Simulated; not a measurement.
# HfZrCN (R3m): notebook, part 2 of 2

## 4. Projected density of states, PBEsol+U

Input file input.yaml:

```yaml
crystal:
  lattice:
    - [1.6376071622, 0.9454729359, 5.3616252415]
    - [-1.6376071622, 0.9454729359, 5.3616252415]
    - [0.0, -1.8909458719, 5.3616252415]
  atoms:
    - { symbol: Hf, position: [0.000957, 0.000957, 0.000957] }
    - { symbol: Zr, position: [0.498701, 0.498701, 0.498701] }
    - { symbol: "N", position: [0.2524, 0.2524, 0.2524] }
    - { symbol: C, position: [0.747941, 0.747941, 0.747941] }
hamiltonian:
  xc: pbesol
  pseudopotentials: { kind: paw }
  hubbard:
    sites:
      - { species: Hf, l: d, u_eff: 5.0 }
      - { species: Zr, l: d, u_eff: 5.0 }
kpoints:
  mp_grid: { grid: [9, 9, 9] }
scf:
  occupations: { method: fermi_dirac, width: 0.05 }
  n_extra_bands: 10
output:
  forces: true
  stress: true
  eigenvalues: true
  dos: { projected: true, de: 0.05, nscf_kmesh: { grid: [14, 14, 14] } }
```

Potentials or basis: built-in PAW.

Launch:

```
$ dft run input.yaml --threads 2 --pin off --max-ram 5632MiB --backend cpu --events-out ev --progress --plain --runs-dir out
```

What it wrote:

```text
Warning: RAYON_NUM_THREADS=2 ignored (pool sized by the plan → 2); use --threads N
basis.fft_grid_basis auto: the FFT boxes are laid along the combinations [[1, 0, -1], [0, 1, -1], [0, 0, 1]] of the cell's own vectors, 3.275, 3.275 and 5.685 Å long. The dense box has 24×24×40 points. Along the cell's own vectors, as sized, it would have 40×40×40, 2.78 times as many. Of the 6 symmetry operations that the crystal satisfies within crystal.symmetry.tolerance (time reversal apart; of a slab, those that keep its plane) the dense box along the cell's own vectors carries 6, and the one as laid loses 4 of those. basis.fft_grid_basis: typed keeps the cell's own vectors: state it where this run's energies or levels are differenced outside the engine with another run's, or held beside a run that keeps those vectors.
Hf: projections on atomic orbitals take those of the free atom [Kr 4d10] 4f14 5s2 5p6 5d2 6s2, of charge +0.00 (hamiltonian.pseudopotentials.projection_atoms); the dataset's partial waves leave at most 4.9e-5 of an orbital's norm unspanned inside its sphere
Zr: projections on atomic orbitals take those of the free atom [Ar 3d10] 4s2 4p6 4d2 5s2, of charge +0.00 (hamiltonian.pseudopotentials.projection_atoms); the dataset's partial waves leave at most 4.4e-6 of an orbital's norm unspanned inside its sphere
N: projections on atomic orbitals take those of the free atom [He] 2s2 2p3, of charge +0.00 (hamiltonian.pseudopotentials.projection_atoms); the dataset's partial waves leave at most 9.3e-9 of an orbital's norm unspanned inside its sphere
C: projections on atomic orbitals take those of the free atom [He] 2s2 2p2, of charge +0.00 (hamiltonian.pseudopotentials.projection_atoms); the dataset's partial waves leave at most 3.7e-9 of an orbital's norm unspanned inside its sphere
scf.n_extra_bands = 10 over 24 filled bands (N_el = 47.0): the run solves 34 bands
Engine: dft, aarch64-unknown-linux-gnu
Pseudopotentials: kind: paw
Pseudopotential: Hf, paw, valence charge 26, recommended cutoff 420 eV (normal), Hf.paw
Pseudopotential: Zr, paw, valence charge 12, recommended cutoff 420 eV (normal), Zr.paw
Pseudopotential: N, paw, valence charge 5, recommended cutoff 420 eV (normal), N.paw
Pseudopotential: C, paw, valence charge 4, recommended cutoff 420 eV (normal), C.paw
Functional definition: PBEsol
  exchange = pbesol_x
  correlation = pbesol_c
Crystal: 4 atoms, lattice volume = 49.809 Å³
Basis set: ecut = 420 eV, 1007 PW (Γ), FFT grids on a1−a3, a2−a3, a3, exchange–correlation on 48×48×80 points (8 copies of the dense FFT grid, shifted against one another)
Bands: 34, of which v1, the nominal top of the filled ones, is band 24 counted from 1 (23 counted from 0)
Symmetry: 6 space group operations
Space group: R3m (ITA 160), of the structure as read, at distance tolerance 3.7e-5 Å
k-points: 85 of 729 (time reversal used)
Non-local potential: Hf, projectors of the file, l = 0: 3, l = 1: 2, l = 2: 2, l = 3: 3
Non-local potential: Zr, projectors of the file, l = 0: 3, l = 1: 2, l = 2: 2, l = 3: 2
Non-local potential: N, projectors of the file, l = 0: 2, l = 1: 2, l = 2: 1
Non-local potential: C, projectors of the file, l = 0: 2, l = 1: 2, l = 2: 1
PAW form: soft (Blöchl's): semilocal exchange-correlation on the pseudo side does not see the compensation charge
PAW frozen core: Hf, regenerated for the run's functional, and the local potential with it (the file was generated under x = pbe(κ = 0.804, μ = 0.2195149727645171), c = pbe(β = 0.06672455060314922))
PAW frozen core: Zr, regenerated for the run's functional, and the local potential with it (the file was generated under x = pbe(κ = 0.804, μ = 0.2195149727645171), c = pbe(β = 0.06672455060314922))
PAW frozen core: N, regenerated for the run's functional, and the local potential with it (the file was generated under x = pbe(κ = 0.804, μ = 0.2195149727645171), c = pbe(β = 0.06672455060314922))
PAW frozen core: C, regenerated for the run's functional, and the local potential with it (the file was generated under x = pbe(κ = 0.804, μ = 0.2195149727645171), c = pbe(β = 0.06672455060314922))
PAW one-centre angular grid: Hf, 590 points (default); XC on 64 Gauss nodes
PAW one-centre angular grid: Zr, 590 points (default); XC on 64 Gauss nodes
PAW one-centre angular grid: N, 110 points (default); XC on 64 Gauss nodes
PAW one-centre angular grid: C, 110 points (default); XC on 64 Gauss nodes
Initial density: superposition of atomic densities (chi_scale 0.1, normalization cell, long waves of neutral atoms under a Hubbard term (reshape's long-wave potential 0.06 eV rms, cloud 2.51 Å wide))
Initial wavefunctions: pseudopotential atomic-orbital guess
Functional: x = pbesol(κ = 0.804, μ = 0.12345679012345678), c = pbesol(β = 0.046)
SCF iter   1: F=—  HF=-20350.298771 eV  |F-HF|=—  |Δ(HF+E_count)|=         —  Δρ=1.08e-1  dr2=1.15e1  ethr=3.10e-3  ⟨swp⟩=4.5  Hψ=9587  notcnv=0  defer=13
preconditioner: auto → Kerker (q_TF=auto, 2.702 Å⁻¹)  [metal: Δε(μ)=0.086 eV  Ē_g=20.037 eV  σ=0.050 eV  W_gap=0.40  n_scr=16 (ndim 8)  ℏωp=34.5 eV  f_vac=0.000  D(μ)=1.00/eV (n_scr^D=2)]
SCF iter   2: F=—  HF=-20348.258270 eV  |F-HF|=—  |Δ(HF+E_count)|=    2.04e0  Δρ=4.56e-2  dr2=2.63e0  ethr=3.10e-3  ⟨swp⟩=2.0  Hψ=4911  notcnv=0  defer=189
SCF iter   3: F=—  HF=-20347.874440 eV  |F-HF|=—  |Δ(HF+E_count)|=   3.84e-1  Δρ=1.86e-2  dr2=3.45e-1  ethr=3.10e-3  ⟨swp⟩=2.3  Hψ=4028  notcnv=0  defer=189
SCF iter   4: F=—  HF=-20347.841060 eV  |F-HF|=—  |Δ(HF+E_count)|=   3.34e-2  Δρ=7.57e-3  dr2=8.03e-2  ethr=7.33e-4  ⟨swp⟩=2.0  Hψ=5458  notcnv=0  defer=187
SCF iter   5: F=—  HF=-20347.794811 eV  |F-HF|=—  |Δ(HF+E_count)|=   4.62e-2  Δρ=4.04e-3  dr2=2.72e-2  ethr=1.71e-4  ⟨swp⟩=2.0  Hψ=5411  notcnv=0  defer=188
SCF iter   6: F=—  HF=-20347.788260 eV  |F-HF|=—  |Δ(HF+E_count)|=   6.55e-3  Δρ=1.70e-3  dr2=1.15e-3  ethr=5.79e-5  ⟨swp⟩=3.0  Hψ=5149  notcnv=0  defer=188
SCF iter   7: F=—  HF=-20347.788146 eV  |F-HF|=—  |Δ(HF+E_count)|=   1.14e-4  Δρ=6.23e-4  dr2=2.77e-4  ethr=2.44e-6  ⟨swp⟩=2.0  Hψ=4357  notcnv=0  defer=188
SCF iter   8: F=—  HF=-20347.788107 eV  |F-HF|=—  |Δ(HF+E_count)|=   3.91e-5  Δρ=1.93e-4  dr2=3.38e-5  ethr=5.88e-7  ⟨swp⟩=2.0  Hψ=3936  notcnv=0  defer=188
SCF iter   9: F=—  HF=-20347.788102 eV  |F-HF|=—  |Δ(HF+E_count)|=   5.51e-6  Δρ=4.17e-5  dr2=1.08e-6  ethr=7.19e-8  ⟨swp⟩=2.0  Hψ=3959  notcnv=0  defer=188
SCF iter  10: F=—  HF=-20347.788102 eV  |F-HF|=—  |Δ(HF+E_count)|=   3.91e-7  Δρ=2.11e-5  dr2=4.80e-7  ethr=2.31e-9  ⟨swp⟩=2.0  Hψ=4701  notcnv=0  defer=188
SCF iter  11: F=-20347.788102 eV  HF=-20347.788102 eV  |F-HF|=5.65e-9  |Δ(HF+E_count)|=   9.53e-8  Δρ=5.10e-6  dr2=1.39e-8  ethr=2.13e-10  ⟨swp⟩=8.7  Hψ=13009  notcnv=0
SCF 1 converged in 11 iterations: F = -20347.788102 eV  dr2 = 1.39e-8
NSCF: frozen V_eff on 288 k-points
SCF converged after 11 iterations
Free energy (F): -20347.788102 eV
Harris-Foulkes:  -20347.788102 eV  (|F-HF|=5.65e-9)
Internal energy: -20347.777760 eV  (E = F + TS)
E sigma→0 (E₀):  -20347.782931 eV
Entropy (-TS):   -0.010342 eV (-2.585 meV/atom)
Fermi energy:    19.698505 eV
--- Per-component energies (eV) ---
  E_band       = 46.887568
  E_kinetic    = 977.069099
  E_local      = -6427.193916  (includes V_loc(G=0)·N_el)
  E_nonlocal   = -1087.137227
  E_hartree    = 2929.731935
  E_xc         = -568.575812
  E_vxc        = -595.872248  (∫ρ·V_xc dr)
  E_hubbard    = 9.689736  (on-site DFT+U / exact-exchange correction)
  E_vhub       = 6.115649  (the Hubbard potential's part of the band-sum identity)
  E_paw        = -9923.540896  (= ΣΔE_a)
  E_vpaw       = 1314.438914  (= ΣTr[D̂ρ^β])
  E_aug_tail   = 0.000121  (compensation charges beyond the density's cutoff)
  E_ewald      = -6259.286811
  E_core_change = 1.466011  (= ΣΔE_core)
  E_smearing   = -0.010342  (= −TS)
  E_closure    = 0.000000  (closes the sum)
  Σ components = -20347.788102   (vs F -20347.788102, Δ=0.00e0)
--- Forces (eV/Å), atoms counted from 1 ---
  atom   1  Hf     0.00000000    -0.00000000     0.13419245
  atom   2  Zr     0.00000000     0.00000000    -0.05433570
  atom   3  N      0.00000000     0.00000000    -0.25578188
  atom   4  C      0.00000000    -0.00000000     0.17593539
  max |Σ_I F_I| component: 1.03e-5 eV/Å
--- Stress (GPa, compression-positive) ---
       -0.312078       0.000000       0.000000
        0.000000      -0.312078       0.000000
        0.000000       0.000000      -1.090341
  P = ⅓ Tr σ = -0.5715 GPa (-5.715 kbar)
--- Band table (eV; the first three rows and the last of 85) ---
  k-point 0: bands = ["-43.5439", "-30.5644", "-12.4011", "-12.0326", "-12.0326", "-8.7391", "-8.3340", "-8.3340", "3.7134", "6.4454", "6.4993", "6.5157", "6.5157", "6.5408", "6.5408", "6.5711", "8.7220", "12.3130", "14.7504", "14.7504", "18.1285", "18.3824", "18.3824", "20.1032", "20.1288", "20.1288", "21.7586", "21.7586", "22.5559", "23.7668", "23.7668", "23.9621", "24.9319", "28.4841"]
  k-point 1: bands = ["-43.5438", "-30.5578", "-12.3798", "-12.0952", "-12.0463", "-8.7234", "-8.4206", "-8.3522", "3.8708", "6.4586", "6.5024", "6.5192", "6.5194", "6.5371", "6.5399", "6.5648", "8.6932", "12.6096", "14.8150", "14.8362", "17.1222", "17.6964", "17.9464", "19.9538", "20.6846", "20.7283", "22.1171", "22.3950", "22.8049", "23.6048", "23.6510", "24.3808", "25.8696", "28.0807"]
  k-point 2: bands = ["-43.5391", "-30.5381", "-12.3325", "-12.2517", "-12.0810", "-8.6888", "-8.6330", "-8.3984", "4.2293", "6.4828", "6.5104", "6.5267", "6.5279", "6.5365", "6.5411", "6.5504", "8.7296", "13.2552", "14.6103", "15.0146", "15.8661", "16.8391", "17.3478", "19.6742", "21.7063", "21.8249", "21.9693", "23.0201", "23.3013", "23.6126", "23.8385", "26.0281", "26.7259", "28.2086"]
  k-point 84: bands = ["-43.5435", "-30.5618", "-12.3518", "-12.0966", "-12.0456", "-8.7834", "-8.4179", "-8.3516", "4.1371", "6.4789", "6.5023", "6.5180", "6.5254", "6.5367", "6.5394", "6.5648", "8.0913", "14.2893", "14.4902", "15.2235", "15.8894", "16.7820", "17.0062", "19.9677", "21.1066", "21.2878", "22.1420", "22.4719", "22.7729", "23.5901", "23.8993", "25.3444", "26.5925", "26.9248"]
Occupation matrices written to <dir>
```

It took 32 s on 2 threads of Arm Neoverse V2, shared host; peak memory 0.7 GiB.

Results:

| Item | Value |
| --- | --- |
| Free energy | -20347.7881 eV |
| Pressure | -0.6 GPa |
| Largest force | 0.256 eV/Å |
| Band gap on the k mesh | none (metal or under the smearing width) |
| Density of states at the Fermi level | 1.00 states/eV per cell |

Forces on the atoms (eV/Å):
```
Hf   0.000  0.000  0.134
Zr   0.000  0.000 -0.054
N    0.000  0.000 -0.256
C    0.000  0.000  0.176
```

Stress tensor (GPa, compression positive):
```
-0.31  0.00  0.00
 0.00 -0.31  0.00
 0.00  0.00 -1.09
```

Levels at points of the mesh, in eV from the Fermi level:
| k point | band 22 | band 23 | band 24 | band 25 | band 26 | band 27 |
| --- | --- | --- | --- | --- | --- | --- |
| (0.00, 0.00, 0.00) | -1.32 | -1.32 | 0.40 | 0.43 | 0.43 | 2.06 |

States per cell in windows of 1 eV (zero at the Fermi level; states under -8 eV left out):
```
from (eV)  total  Zr 4d  Hf 5d  N 2p  C 2p  Zr 5s  Hf 6s
     -8.0   0.10   0.02   0.02  0.04  0.01   0.01   0.01
     -7.0   1.60   0.22   0.22  0.70  0.19   0.06   0.11
     -6.0   2.05   0.23   0.27  1.09  0.21   0.08   0.05
     -5.0   3.02   0.44   0.44  1.60  0.40   0.01   0.01
     -4.0   3.28   0.63   0.58  0.32  1.55   0.02   0.01
     -3.0   1.86   0.33   0.30  0.27  0.88   0.00   0.00
     -2.0   0.35   0.09   0.08  0.07  0.11   0.00   0.00
     -1.0   0.68   0.28   0.21  0.08  0.09   0.00   0.00
      0.0   1.10   0.54   0.32  0.11  0.10   0.01   0.01
      1.0   1.58   0.75   0.47  0.12  0.12   0.02   0.02
      2.0   2.05   0.92   0.71  0.12  0.10   0.03   0.04
      3.0   3.45   1.60   1.19  0.21  0.16   0.04   0.06
      4.0   4.01   1.57   1.53  0.24  0.24   0.06   0.09
      5.0   3.10   0.90   1.22  0.12  0.28   0.12   0.06
      6.0   1.84   0.35   0.43  0.10  0.20   0.13   0.08
      7.0   2.13   0.22   0.59  0.17  0.23   0.13   0.14
```

Eigenvalues of the final occupation matrices:
```
  site  spin  trace               eigenvalues
site 1     1   1.32  0.23 0.23 0.23 0.31 0.31
site 2     1   1.33  0.24 0.25 0.25 0.30 0.30
```

Caveat: the pressure holds a Pulay correction of +0.3 GPa for the finite cutoff; U without spin polarisation on a metal has little footing; the PAW data sets come from PBE, with cores solved anew for the run's functional, which leaves a small shift of forces and pressure; the density of states is complete only up to the lowest level of the last band computed. Spin-orbit coupling is left out, which matters for the levels of Hf.

## 5. Projected density of states, PBEsol+U

input.yaml: that of step 4 with these lines changed.

```diff
@@ -15,4 +15,4 @@
     sites:
-      - { species: Hf, l: d, u_eff: 5.0 }
-      - { species: Zr, l: d, u_eff: 5.0 }
+      - { species: Hf, l: d, u_eff: 6.0 }
+      - { species: Zr, l: d, u_eff: 6.0 }
 kpoints:
```

Launch:

```
$ dft run input.yaml --threads 2 --pin off --max-ram 5632MiB --backend cpu --events-out ev --progress --plain --runs-dir out
```

Run time: 32 s. Hardware: 2 threads of Arm Neoverse V2, shared host; peak memory 0.71 GiB.

The run converged. Its results:

```
Free energy                          : -20345.8605 eV
Pressure                             : 1.1 GPa
Largest force                        : 0.262 eV/Å
Band gap on the k mesh               : none (metal or under the smearing width)
Density of states at the Fermi level : 1.00 states/eV per cell
```

Forces in eV/Å, atoms in the order of the input:
```
Hf   0.000  0.000  0.162
Zr   0.000  0.000 -0.075
N    0.000  0.000 -0.262
C    0.000  0.000  0.175
```

Stress tensor (GPa, compression positive):
```
1.37 0.00 0.00
0.00 1.37 0.00
0.00 0.00 0.48
```

Levels at points of the mesh, in eV from the Fermi level:
```tsv
k point	band 21	band 22	band 23	band 24	band 25	band 26	band 27	band 28
(0.00, 0.00, 0.00)	-1.70	-1.44	-1.44	0.44	0.47	0.47	2.01	2.01
```

States per cell in windows of 0.5 eV (zero at the Fermi level; states under -8 eV left out):
```
from (eV)  total  Zr 4d  Hf 5d  N 2p  C 2p  Hf 6s  Zr 5s
     -8.0   0.00   0.00   0.00  0.00  0.00   0.00   0.00
     -7.5   0.16   0.02   0.03  0.06  0.02   0.01   0.01
     -7.0   0.61   0.08   0.09  0.26  0.08   0.04   0.03
     -6.5   1.08   0.15   0.13  0.50  0.12   0.08   0.04
     -6.0   0.98   0.10   0.13  0.49  0.12   0.03   0.05
     -5.5   1.41   0.16   0.18  0.87  0.08   0.01   0.02
     -5.0   1.79   0.24   0.27  1.12  0.09   0.00   0.00
     -4.5   1.15   0.19   0.15  0.23  0.50   0.01   0.01
     -4.0   1.69   0.32   0.30  0.15  0.81   0.01   0.01
     -3.5   1.40   0.28   0.25  0.14  0.67   0.00   0.01
     -3.0   1.26   0.23   0.21  0.17  0.61   0.00   0.00
     -2.5   0.40   0.06   0.05  0.08  0.19   0.00   0.00
     -2.0   0.15   0.03   0.03  0.03  0.05   0.00   0.00
     -1.5   0.17   0.06   0.05  0.02  0.03   0.00   0.00
     -1.0   0.27   0.11   0.08  0.03  0.04   0.00   0.00
     -0.5   0.42   0.18   0.13  0.04  0.05   0.00   0.00
      0.0   0.49   0.24   0.14  0.05  0.04   0.00   0.00
      0.5   0.62   0.31   0.17  0.05  0.05   0.00   0.00
      1.0   0.78   0.38   0.22  0.06  0.06   0.01   0.01
      1.5   0.82   0.38   0.26  0.06  0.06   0.02   0.01
      2.0   0.97   0.43   0.33  0.06  0.05   0.02   0.01
      2.5   1.12   0.51   0.39  0.06  0.04   0.02   0.02
      3.0   1.46   0.66   0.51  0.09  0.06   0.03   0.02
      3.5   2.08   0.99   0.70  0.12  0.09   0.03   0.02
      4.0   2.17   0.94   0.78  0.12  0.12   0.05   0.03
      4.5   1.86   0.62   0.75  0.11  0.12   0.05   0.03
      5.0   1.86   0.54   0.87  0.07  0.13   0.03   0.05
      5.5   1.29   0.35   0.37  0.04  0.15   0.03   0.08
      6.0   0.72   0.15   0.16  0.04  0.09   0.03   0.05
      6.5   1.28   0.20   0.34  0.08  0.12   0.06   0.08
      7.0   1.03   0.10   0.28  0.08  0.10   0.06   0.06
      7.5   0.90   0.09   0.24  0.07  0.11   0.07   0.06
```

Eigenvalues of the final occupation matrices:
| site | spin | trace | eigenvalues |
| --- | --- | --- | --- |
| site 1 | 1 | 1.30 | 0.23 0.23 0.23 0.31 0.31 |
| site 2 | 1 | 1.31 | 0.23 0.24 0.24 0.30 0.30 |

Caveat: the pressure holds a Pulay correction of +0.3 GPa for the finite cutoff; U without spin polarisation on a metal has little footing; the PAW data sets come from PBE, with cores solved anew for the run's functional, which leaves a small shift of forces and pressure; the density of states is complete only up to the lowest level of the last band computed. Spin-orbit coupling is left out, which matters for the levels of Hf.

## 6. Projected density of states, PBEsol+U

input.yaml: that of step 5 with these lines changed.

```diff
@@ -15,4 +15,4 @@
     sites:
-      - { species: Hf, l: d, u_eff: 6.0 }
-      - { species: Zr, l: d, u_eff: 6.0 }
+      - { species: Hf, l: d, u_eff: 8.0 }
+      - { species: Zr, l: d, u_eff: 8.0 }
 kpoints:
```

Potentials or basis: built-in PAW.

Launch:

```
$ dft run input.yaml --threads 2 --pin off --max-ram 5632MiB --backend cpu --events-out ev --progress --plain --runs-dir out
```

Run time: 33 s. Hardware: 2 threads of Arm Neoverse V2, shared host; peak memory 0.71 GiB.

The run converged. Its results:

| Property | Result |
| --- | --- |
| Free energy | -20342.0699 eV |
| Pressure | 4.6 GPa |
| Largest force | 0.271 eV/Å |
| Band gap on the k mesh | none (metal or under the smearing width) |
| Density of states at the Fermi level | 1.00 states/eV per cell |

Forces in eV/Å, atoms in the order of the input:
```
Hf   0.000  0.000  0.214
Zr   0.000  0.000 -0.112
N    0.000  0.000 -0.271
C    0.000  0.000  0.169
```

Stress tensor (GPa, compression positive):
```
5.01 0.00 0.00
0.00 5.01 0.00
0.00 0.00 3.92
```

Levels at points of the mesh, in eV from the Fermi level:
| k point | band 21 | band 22 | band 23 | band 24 | band 25 | band 26 |
| --- | --- | --- | --- | --- | --- | --- |
| (0.00, 0.00, 0.00) | -1.98 | -1.71 | -1.71 | 0.52 | 0.53 | 0.53 |

States per cell in windows of 1 eV (zero at the Fermi level; states under -8 eV left out):
```csv
from (eV),total,Zr 4d,Hf 5d,N 2p,C 2p,Hf 6s,Zr 5s
-8.0,0.47,0.06,0.07,0.19,0.06,0.03,0.02
-7.0,1.99,0.24,0.23,0.95,0.23,0.12,0.09
-6.0,3.21,0.38,0.43,1.98,0.20,0.03,0.05
-5.0,2.36,0.37,0.34,0.56,0.94,0.02,0.02
-4.0,3.09,0.56,0.51,0.32,1.56,0.01,0.01
-3.0,0.89,0.13,0.12,0.17,0.44,0.00,0.00
-2.0,0.30,0.12,0.10,0.03,0.05,0.00,0.00
-1.0,0.74,0.33,0.23,0.07,0.07,0.00,0.00
0.0,1.16,0.59,0.33,0.10,0.09,0.01,0.01
1.0,1.69,0.80,0.52,0.11,0.11,0.04,0.02
2.0,2.21,1.01,0.74,0.11,0.08,0.05,0.04
3.0,3.90,1.82,1.32,0.22,0.17,0.07,0.05
4.0,3.81,1.41,1.47,0.21,0.24,0.09,0.07
5.0,3.09,0.82,1.24,0.10,0.26,0.07,0.14
6.0,2.38,0.33,0.62,0.15,0.22,0.13,0.15
7.0,1.71,0.17,0.43,0.14,0.20,0.15,0.11
```

Eigenvalues of the final occupation matrices:
```tsv
site	spin	trace	eigenvalues
site 1	1	1.26	0.21 0.21 0.22 0.31 0.31
site 2	1	1.27	0.22 0.23 0.23 0.29 0.29
```

Caveat: the pressure holds a Pulay correction of +0.3 GPa for the finite cutoff; U without spin polarisation on a metal has little footing; the PAW data sets come from PBE, with cores solved anew for the run's functional, which leaves a small shift of forces and pressure; the density of states is complete only up to the lowest level of the last band computed. The run has no spin-orbit coupling, so splittings on Hf are missing.

## 7. The runs side by side

```csv
U,gap on the mesh (eV),pressure (GPa),largest force (eV/Å)
"Hf d U = 3 eV, Zr d U = 3 eV",none,-3.6,0.24
"Hf d U = 4 eV, Zr d U = 4 eV",none,-2.1,0.25
"Hf d U = 5 eV, Zr d U = 5 eV",none,-0.6,0.26
"Hf d U = 6 eV, Zr d U = 6 eV",none,1.1,0.26
"Hf d U = 8 eV, Zr d U = 8 eV",none,4.6,0.27
```

Alike in all rows: task projected density of states; level PBEsol+U; potentials or basis built-in PAW; no spin polarisation; cell as given; k mesh 9 × 9 × 9; cutoff (eV) 420; smearing fermi-dirac 0.05 eV.

Every run on the cell as given and a fine mesh finds a metal.

Caveats: U without spin polarisation on a metal has little footing; the PAW data sets come from PBE, with cores solved anew for the run's functional, which leaves a small shift of forces and pressure; the density of states is complete only up to the lowest level of the last band computed.

Total energies depend on the potentials used, so only differences within one code and one set of settings carry meaning.
